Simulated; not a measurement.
# BaSr3Ti4O12: further runs on the relaxed cell, part 3 of 3

Aim: for BaSr3Ti4O12, get the carriers' masses, compare with the cell as listed and compute the optical spectrum.

DFT r2SCAN, scalar-relativistic, plane waves, PAW. Earlier steps stand in the parts before.

## 6. Dielectric function, independent particles

input.yaml reads:

```yaml
crystal:
  lattice:
    - [3.929031518, 0.0, 0.0]
    - [0.0, 3.929031518, 0.0]
    - [0.0, 0.0, 15.716278954]
  atoms:
    - { symbol: Ba, position: [0.0, 0.0, 0.0] }
    - { symbol: Sr, position: [0.0, 0.0, 0.2523776139] }
    - { symbol: Sr, position: [0.0, 0.0, 0.5] }
    - { symbol: Sr, position: [0.0, 0.0, 0.7476223861] }
    - { symbol: Ti, position: [0.5, 0.5, 0.1287891565] }
    - { symbol: Ti, position: [0.5, 0.5, 0.3761714102] }
    - { symbol: Ti, position: [0.5, 0.5, 0.6238285898] }
    - { symbol: Ti, position: [0.5, 0.5, 0.8712108435] }
    - { symbol: O, position: [0.0, 0.5, 0.1304055906] }
    - { symbol: O, position: [0.0, 0.5, 0.3762031835] }
    - { symbol: O, position: [0.0, 0.5, 0.6237968165] }
    - { symbol: O, position: [0.0, 0.5, 0.8695944094] }
    - { symbol: O, position: [0.5, 0.5, 0.0] }
    - { symbol: O, position: [0.5, 0.5, 0.2522251194] }
    - { symbol: O, position: [0.5, 0.5, 0.5] }
    - { symbol: O, position: [0.5, 0.5, 0.7477748806] }
    - { symbol: O, position: [0.5, 0.0, 0.1304055906] }
    - { symbol: O, position: [0.5, 0.0, 0.3762031835] }
    - { symbol: O, position: [0.5, 0.0, 0.6237968165] }
    - { symbol: O, position: [0.5, 0.0, 0.8695944094] }
basis:
  ecutwfc: 500
kpoints:
  mp_grid: { grid: [8, 8, 2] }
hamiltonian:
  xc: r2scan
scf:
  occupations: { method: gaussian, width: 0.02 }
  n_extra_bands: 80
output:
  forces: false
  stress: false
  eigenvalues: true
  optics: { e_range: [0, 14], sigma: 0.1, nscf_kmesh: { grid: [12, 12, 3] } }
checkpoint:
  read: start.run
  write: ck
  compress: false
  write_wavefunctions: false
  write_every: 100000
```

Launch:

```console
> dft run input.yaml --threads 4 --pin off --max-ram 10240MiB --backend cpu --events-out ev --progress --plain --runs-dir out
```

What it wrote:

```text
Warning: RAYON_NUM_THREADS=4 ignored (pool sized by the plan → 4); use --threads N
scf.n_extra_bands = 80 over 80 filled bands (N_el = 160.0): the run solves 160 bands
Engine: dft, x86_64-unknown-linux-gnu
Pseudopotentials: kind: paw
Pseudopotential: Ba, paw, valence charge 10, recommended cutoff 500 eV (meta_gga), Ba.paw
Pseudopotential: Sr, paw, valence charge 10, recommended cutoff 500 eV (meta_gga), Sr.paw
Pseudopotential: Ti, paw, valence charge 12, recommended cutoff 500 eV (meta_gga), Ti.paw
Pseudopotential: O, paw, valence charge 6, recommended cutoff 500 eV (meta_gga), O.paw
Functional definition: r2SCAN
  parameter k0 = 0.174
  parameter k1 = 0.065
  parameter a1 = 4.9479
  exchange = r2scan_x(k0 = k0, k1 = k1, a1 = a1)
  correlation = r2scan_c
Crystal: 20 atoms, lattice volume = 242.617 Å³
Basis set: ecut = 500 eV, 6145 PW (Γ), exchange–correlation on 120×120×480 points (64 copies of the dense FFT grid, shifted against one another)
Bands: 160, of which v1, the nominal top of the filled ones, is band 80 counted from 1 (79 counted from 0)
Symmetry: 16 space group operations
Space group: P4/mmm (ITA 123), of the structure as read, at distance tolerance 6.2e-5 Å
k-points: 30 of 128
Non-local potential: Ba, projectors of the file, l = 0: 3, l = 1: 2, l = 2: 2, l = 3: 2
Non-local potential: Sr, projectors of the file, l = 0: 3, l = 1: 2, l = 2: 2
Non-local potential: Ti, projectors of the file, l = 0: 3, l = 1: 2, l = 2: 3, l = 3: 1
Non-local potential: O, projectors of the file, l = 0: 2, l = 1: 2, l = 2: 1
PAW form: soft (Blöchl's): semilocal exchange-correlation on the pseudo side does not see the compensation charge
PAW frozen core: Ba, regenerated for the run's functional (the file was generated under x = pbe(κ = 0.804, μ = 0.2195149727645171), c = pbe(β = 0.06672455060314922))
PAW frozen core: Sr, regenerated for the run's functional (the file was generated under x = pbe(κ = 0.804, μ = 0.2195149727645171), c = pbe(β = 0.06672455060314922))
PAW frozen core: Ti, regenerated for the run's functional (the file was generated under x = pbe(κ = 0.804, μ = 0.2195149727645171), c = pbe(β = 0.06672455060314922))
PAW frozen core: O, regenerated for the run's functional (the file was generated under x = pbe(κ = 0.804, μ = 0.2195149727645171), c = pbe(β = 0.06672455060314922))
PAW one-centre angular grid: Ba, 302 points (default); XC on 160 Gauss nodes
PAW one-centre angular grid: Sr, 302 points (default); XC on 160 Gauss nodes
PAW one-centre angular grid: Ti, 590 points (default); XC on 160 Gauss nodes
PAW one-centre angular grid: O, 302 points (default); XC on 160 Gauss nodes
Initial density: read from a saved state, or passed on in memory by an earlier SCF of this step, an earlier step, the calling program or the single point that the run made first
Stability of the state it starts from, as read at its close in the unpolarized treatment: not read negative (Ritz values of 1 − χ₀K, real part plus size of imaginary part, from 0.99 to 1.1, by its mixing steps under the symmetry group of the SCF that read it)
Initial wavefunctions: pseudopotential atomic-orbital guess
Functional: x = r2scan, c = r2scan; τ floored in thin density (d = 2e-4 eV/Å³)
iter 1 solved again at ethr=1.50e-7 eV; its pass at ethr=3.10e-3 eV (dr2=2.40e-4 eV) is discarded
SCF iter   1: F=—  HF=-33507.941124 eV  |F-HF|=—  |Δ(HF+E_count)|=         —  Δρ=1.89e-6  dr2=6.45e-9  dr2_τ=7.47e-10  ethr=1.50e-7  ⟨swp⟩=13.2  Hψ=48929  notcnv=0  defer=26
eigensolver tolerance schedule: the retry pair's looser diagonalisation over-reported the residual by 37168.57 of it (diagonalisation noise at an unbounded share of the residual, at the tolerance the schedule requests for it); recorded, not acted on — ethr = c·dr2/N_el stays at c = 1.0e-1
preconditioner: auto → Resta (q_TF=auto, 2.545 Å⁻¹)  ε∞=2.8  [insulator: Δε(μ)=2.225 eV  Ē_g=19.494 eV  σ=0.020 eV  W_gap=1.00  n_scr=68 (ndim 8)  ℏωp=26.3 eV  f_vac=0.000  D(μ)=0.00/eV (n_scr^D=0)  ε∞_Penn≈2.8]
SCF iter   2: F=—  HF=-33507.940986 eV  |F-HF|=—  |Δ(HF+E_count)|=   1.38e-4  Δρ=8.86e-7  dr2=1.54e-9  dr2_τ=4.26e-10  ethr=4.03e-12  ⟨swp⟩=4.1  Hψ=11862  notcnv=0  defer=21
SCF iter   3: F=—  HF=-33507.940986 eV  |F-HF|=—  |Δ(HF+E_count)|=    0.00e0  Δρ=5.00e-7  dr2=3.75e-10  dr2_τ=4.98e-11  ethr=1.00e-12  ⟨swp⟩=1.5  Hψ=4299  notcnv=0  defer=21
SCF iter   4: F=—  HF=-33507.940986 eV  |F-HF|=—  |Δ(HF+E_count)|=  2.98e-10  Δρ=3.82e-7  dr2=2.18e-10  dr2_τ=5.61e-11  ethr=1.00e-12  ⟨swp⟩=2.0  Hψ=5047  notcnv=0  defer=21
SCF iter   5: F=—  HF=-33507.940986 eV  |F-HF|=—  |Δ(HF+E_count)|=  1.46e-11  Δρ=1.44e-7  dr2=1.94e-11  dr2_τ=6.51e-12  ethr=1.00e-12  ⟨swp⟩=1.0  Hψ=3716  notcnv=0  defer=21
SCF iter   6: F=-33507.940986 eV  HF=-33507.940986 eV  |F-HF|=0.00e0  |Δ(HF+E_count)|=    0.00e0  Δρ=6.57e-8  dr2=7.62e-12  dr2_τ=1.07e-12  ethr=1.00e-12  ⟨swp⟩=9.4  Hψ=18003  notcnv=0
SCF 1 converged in 6 iterations: F = -33507.940986 eV  dr2 = 7.62e-12
NSCF: frozen V_eff on 56 k-points
Optics k sum: 0 of 56 k-points
[...]
```

It took 13 min on 4 threads of Intel Xeon at 2.50GHz (Skylake/Cascade Lake), shared host.

Time ran out before the run ended; nothing from it is used below.

## 7. Results

The summary covers parts 1 to 3.

```
                                     quantity                                                                                    value
                            gap over the zone                                                                        2.23 eV, indirect
valence top, conduction bottom (fractional k)                                             (0.500, 0.500, 0.000), (0.000, 0.000, 0.000)
                                  hole masses  0.79 to 24.82 m0 along the directions sampled, bands without a fitted extremum left out
                              electron masses                                             0.42 to 8.62 m0 along the directions sampled
                                  listed cell                               6.5 meV/atom above the relaxed cell, -5.2 GPa, gap 2.11 eV
                   listed cell, atoms relaxed                               6.2 meV/atom above the relaxed cell, -5.2 GPa, gap 2.16 eV
```

**Reading.** Electron masses come out at 0.42 to 8.62 and hole masses at 0.79 to 24.82 m0. These cover the sampled directions only, and leave out those where a band is flat or has no extremum. 
